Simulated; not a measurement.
This script for a projected density of states of In3Sb, space group Pm-3m with the program, Python API holds a mistake.

Script `pdos.py`:
```python
'''Projected density of states of In3Sb.'''

from dataclasses import dataclass

import dft
import numpy as np


@dataclass(frozen=True)
class RunConfig:
    xc: str = 'PBEsol'
    smearing: str = 'fixed'
    extra_bands: int = 14


opts = RunConfig()

structure = (
    dft.Lattice.of((4.836962, 0.0, 0.0), (0.0, 4.836962, 0.0), (0.0, 0.0, 4.836962))
    .atom('In', (0.5, 0.5, 0.0))
    .atom('In', (0.5, 0.0, 0.5))
    .atom('In', (0.0, 0.5, 0.5))
    .atom('Sb', (0.0, 0.0, 0.0))
)

setup = (
    structure.calculation()
    .kpoints(4)
    .functional(opts.xc)
    .occupations(opts.smearing)
    .scf(extra_bands=opts.extra_bands)
    .density_of_states(projected=True, energy_step=0.05)
)
planned = setup.session().plan(threads=1)
facts = planned.describe()
print('plan:', facts['n_bands'], 'bands,', len(facts['kpoints_frac']), 'k-points, plane waves', facts['n_pw_range'], 'grid', facts['fft_dense'])
outcome = planned.execute()
summary = outcome.report

dos = outcome.density_of_states()
energy = np.asarray(dos.energies_ev) - dos.fermi_ev
curves = {}
for site in outcome.projected_density_of_states().sites:
    for shell in site.shells:
        weight = sum(np.sum(curve.g_bin_mean_per_ev, axis=0) for curve in shell.curves)
        name = f'{site.species} {shell.label}'
        curves[name] = curves.get(name, 0) + weight

step = energy[1] - energy[0]
windows = [(-10, -5), (-5, 0), (0, 4)]
print('states by shell in windows of E - E_F (eV):', windows)
for name, g in curves.items():
    print(f'{name:8s}', ' '.join(f'{step * g[(energy >= a) & (energy < b)].sum():8.3f}' for a, b in windows))
filled = (energy < 0) & (energy > -10)
for name, g in curves.items():
    if g[filled].sum() * step > 0.5:
        print(f'centre of {name}: {np.average(energy[filled], weights=g[filled]):.2f} eV')
```

Running `python pdos.py` prints:
```text
DeckWarning: basis.ecutwfc = 420 eV, auto-derived from the records' recommended cutoffs: set by In (normal level)
plan: 41 bands, 10 k-points, plane waves [2190, 2272] grid [36, 36, 36]
RunWarning: iter 1: σ=0 fill of 27 bands saw a band overlap (occupied 9.6891 eV > unoccupied 6.2709 eV) — on an unconverged iterate often a transient of an unconverged empty band; one that stands at the close is told there (band_overlap_at_count); if the run fails to converge, the spectrum is likely genuinely metallic [...]
RunWarning: a fill by count may have filled part of one level: at k-index 2 the highest filled band, 9.134197 eV, and the lowest empty band, 9.134197 eV, stand 2.515e-12 eV apart, within the solve's uncertainty, 3.162e-4 eV. If they are one level, whatever splits it, however little, can move the result. A smearing [...]
RunWarning: the bands overlap at the fill by count (27 filled at each k-point of a channel): the highest filled level, 9.732230 eV at k-index 1, stands 3.6168 eV over the lowest empty one, 6.115407 eV at k-index 9, so that a fill of the lowest levels lies lower and no gap is reported. A metal, or a carrier in a host's [...]
states by shell in windows of E - E_F (eV): [(-10, -5), (-5, 0), (0, 4)]
In 5S       1.965    2.634    0.861
In 5P       1.536    3.607    6.221
In 4D       0.032    0.037    0.022
Sb 5S       1.347    0.262    0.164
Sb 5P       0.559    2.617    2.040
Sb 4D       0.001    0.002    0.002
centre of In 5S: -4.19 eV
centre of In 5P: -3.58 eV
centre of Sb 5S: -7.72 eV
centre of Sb 5P: -2.61 eV
```
(Warnings from the package without file and line, shortened.)

The script ran to its end, but the result can't be trusted. Why?

The fault: fixed occupations, though the bands overlap at this level of theory. The correction:

```diff
--- before
+++ after
@@ -11,3 +11,4 @@
     xc: str = 'PBEsol'
-    smearing: str = 'fixed'
+    smearing: str = 'fermi_dirac'
+    sigma: float = 0.05
     extra_bands: int = 14
@@ -29,3 +30,3 @@
     .functional(opts.xc)
-    .occupations(opts.smearing)
+    .occupations(opts.smearing, width=opts.sigma)
     .scf(extra_bands=opts.extra_bands)
```

After the fix:

```console
$ python pdos.py
DeckWarning: basis.ecutwfc = 420 eV, auto-derived from the records' recommended cutoffs: set by In (normal level)
plan: 41 bands, 10 k-points, plane waves [2190, 2272] grid [36, 36, 36]
states by shell in windows of E - E_F (eV): [(-10, -5), (-5, 0), (0, 4)]
In 5S       1.757    2.726    0.959
In 5P       1.427    3.281    6.359
In 4D       0.031    0.037    0.023
Sb 5S       1.367    0.261    0.172
Sb 5P       0.553    2.647    2.010
Sb 4D       0.001    0.002    0.003
centre of In 5S: -4.13 eV
centre of In 5P: -3.74 eV
centre of Sb 5S: -7.85 eV
centre of Sb 5P: -2.61 eV
```
(Warnings from the package without file and line.)

For a metal this k-point mesh is coarse: on a finer one energies can move by several to tens of meV an atom and pressures by half a GPa or more, differences at one mesh by less. The structure comes from a database of computed cells and needn't be a stable or known phase. Curves are summed over the cell's atoms. Only shells that the potentials hold have channels, so projections don't add up to the total, least of all where a shell is missing (p of most metals); heights and places of peaks move with the mesh. The computed bands are complete only to about 8.7 eV above the Fermi level; beyond that the density of states is undercounted. A band centre counts only the states inside the window taken. Run time: 3.1 s on 1 thread of Intel(R) Xeon(R) 6975P-C (Granite Rapids) (shared host), peak memory 0.46 GiB.

(Lines on the test bed's own set-up are left out of the output.)
